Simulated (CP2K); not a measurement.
Set up this calculation in CP2K 2026.2, as the native input.

- Task: single point
- Functional: PBEsol
- Potentials or basis: POTENTIAL_UZH In GTH-PBE-q13, Ag GTH-PBE-q11; TZVP-MOLOPT-PBE-GTH basis
- Density cutoff: 6123 eV
- k mesh: 8 × 8 × 8
- Occupations: gaussian, width 0.1 eV
- Spin: no spin polarisation
- SCF solver: diagonalisation with k points
- Quickstep method: GPW
- EPS_DEFAULT: 1.0E-10
- EPS_SCF: 1.0E-6
- MAX_SCF: 100
- SCF_GUESS: ATOMIC
- k points reduced by the point group: yes
- Mesh centred on Gamma: yes
- CHOLESKY: OFF
- EPS_EIGVAL: 1.0E-7
- MIXING METHOD: BROYDEN_MIXING
- MIXING ALPHA: 0.4
- NBUFFER: 8
- NGRIDS: 5
- Basis sets: In TZVP-MOLOPT-PBE-GTH-q13, Ag TZVP-MOLOPT-PBE-GTH-q11
- Potentials: In GTH-PBE-q13 of POTENTIAL_UZH, Ag GTH-PBE-q11 of POTENTIAL_UZH
- ADDED_MOS: [13]
- REL_CUTOFF (Ry): 60 Ry
- MIXING BETA (1/bohr): 1.5 1/bohr
- CUTOFF of the grids: 450 Ry

Crystal: InAg.

```
In Ag
1.0
     3.46479    0.00000    0.00000
     0.00000    3.46479    0.00000
     0.00000    0.00000    3.46479
In Ag
1 1
Cartesian
  1.7324 1.7324 1.7324
  0.0000 0.0000 0.0000
```

The cell comes from a database or a generator and needn't be the stable form of this composition.

One way to write it, as run:

inag_scf.inp

```
&GLOBAL
  PROJECT inag_scf
  RUN_TYPE ENERGY_FORCE
  PRINT_LEVEL LOW
&END GLOBAL
&FORCE_EVAL
  METHOD QS
  STRESS_TENSOR ANALYTICAL
  &DFT
    BASIS_SET_FILE_NAME BASIS_MOLOPT_UZH
    POTENTIAL_FILE_NAME POTENTIAL_UZH
    &MGRID
      CUTOFF 450
      REL_CUTOFF 60
      NGRIDS 5
    &END MGRID
    &QS
      METHOD GPW
      EPS_DEFAULT 1.0E-10
    &END QS
    &KPOINTS
      SCHEME MONKHORST-PACK 8 8 8
      GAMMA_CENTERED T
      SYMMETRY T
      SYMMETRY_BACKEND SPGLIB
    &END KPOINTS
    &SCF
      SCF_GUESS ATOMIC
      EPS_SCF 1.0E-6
      MAX_SCF 100
      ADDED_MOS 13
      CHOLESKY OFF
      EPS_EIGVAL 1.0E-7
      &DIAGONALIZATION ON
        ALGORITHM STANDARD
      &END DIAGONALIZATION
      &MIXING ON
        METHOD BROYDEN_MIXING
        ALPHA 0.4
        BETA 1.5
        NBUFFER 8
      &END MIXING
      &SMEAR ON
        METHOD GAUSSIAN
        SIGMA [eV] 0.1
      &END SMEAR
    &END SCF
    &XC
      &XC_FUNCTIONAL
        &GGA_X_PBE_SOL
        &END GGA_X_PBE_SOL
        &GGA_C_PBE_SOL
        &END GGA_C_PBE_SOL
      &END XC_FUNCTIONAL
    &END XC
    &PRINT
      &KPOINTS ON
      &END KPOINTS
      &MULLIKEN ON
      &END MULLIKEN
      &MO ON
        ENERGIES T
        OCCUPATION_NUMBERS T
        &EACH
          QS_SCF 0
        &END EACH
        ADD_LAST NUMERIC
      &END MO
      &E_DENSITY_CUBE ON
        STRIDE 1
      &END E_DENSITY_CUBE
      &V_HARTREE_CUBE ON
        STRIDE 1
      &END V_HARTREE_CUBE
      &ELF_CUBE ON
        STRIDE 1
      &END ELF_CUBE
    &END PRINT
  &END DFT
  &SUBSYS
    &CELL
      ABC 3.4647886600 3.4647886600 3.4647886600
      ALPHA_BETA_GAMMA 90.0000000000 90.0000000000 90.0000000000
      PERIODIC XYZ
    &END CELL
    &COORD
      SCALED
      In  0.5000000000 0.5000000000 0.5000000000
      Ag  0.0000000000 0.0000000000 0.0000000000
    &END COORD
    &KIND In
      BASIS_SET TZVP-MOLOPT-PBE-GTH-q13
      POTENTIAL GTH-PBE-q13
    &END KIND
    &KIND Ag
      BASIS_SET TZVP-MOLOPT-PBE-GTH-q11
      POTENTIAL GTH-PBE-q11
    &END KIND
    &PRINT
      &ATOMIC_COORDINATES ON
      &END ATOMIC_COORDINATES
      &CELL ON
      &END CELL
    &END PRINT
  &END SUBSYS
  &PRINT
    &FORCES ON
    &END FORCES
    &STRESS_TENSOR ON
    &END STRESS_TENSOR
  &END PRINT
&END FORCE_EVAL
```

Potentials or basis: POTENTIAL_UZH In GTH-PBE-q13, Ag GTH-PBE-q11; TZVP-MOLOPT-PBE-GTH basis.

Run with:

```sh
$ OMP_NUM_THREADS=1 cp2k.psmp -i inag_scf.inp -o inag_scf.out
```

It gave:

| Quantity | Value |
| --- | --- |
| Pressure | -2.2 GPa |
| Band gap on the k mesh | none (metal or under the smearing width) |
| Mulliken charges | In -0.20; Ag +0.20 e |

Caveat: Mulliken charges move with the basis; the potentials were made for another functional, which shifts forces and pressure; the basis of atomic orbitals isn't converged, which shifts pressures, moduli and gaps.

It took 91 s on 1 thread of Arm Neoverse V2, with other jobs on the host, peak memory 0.4 GiB.
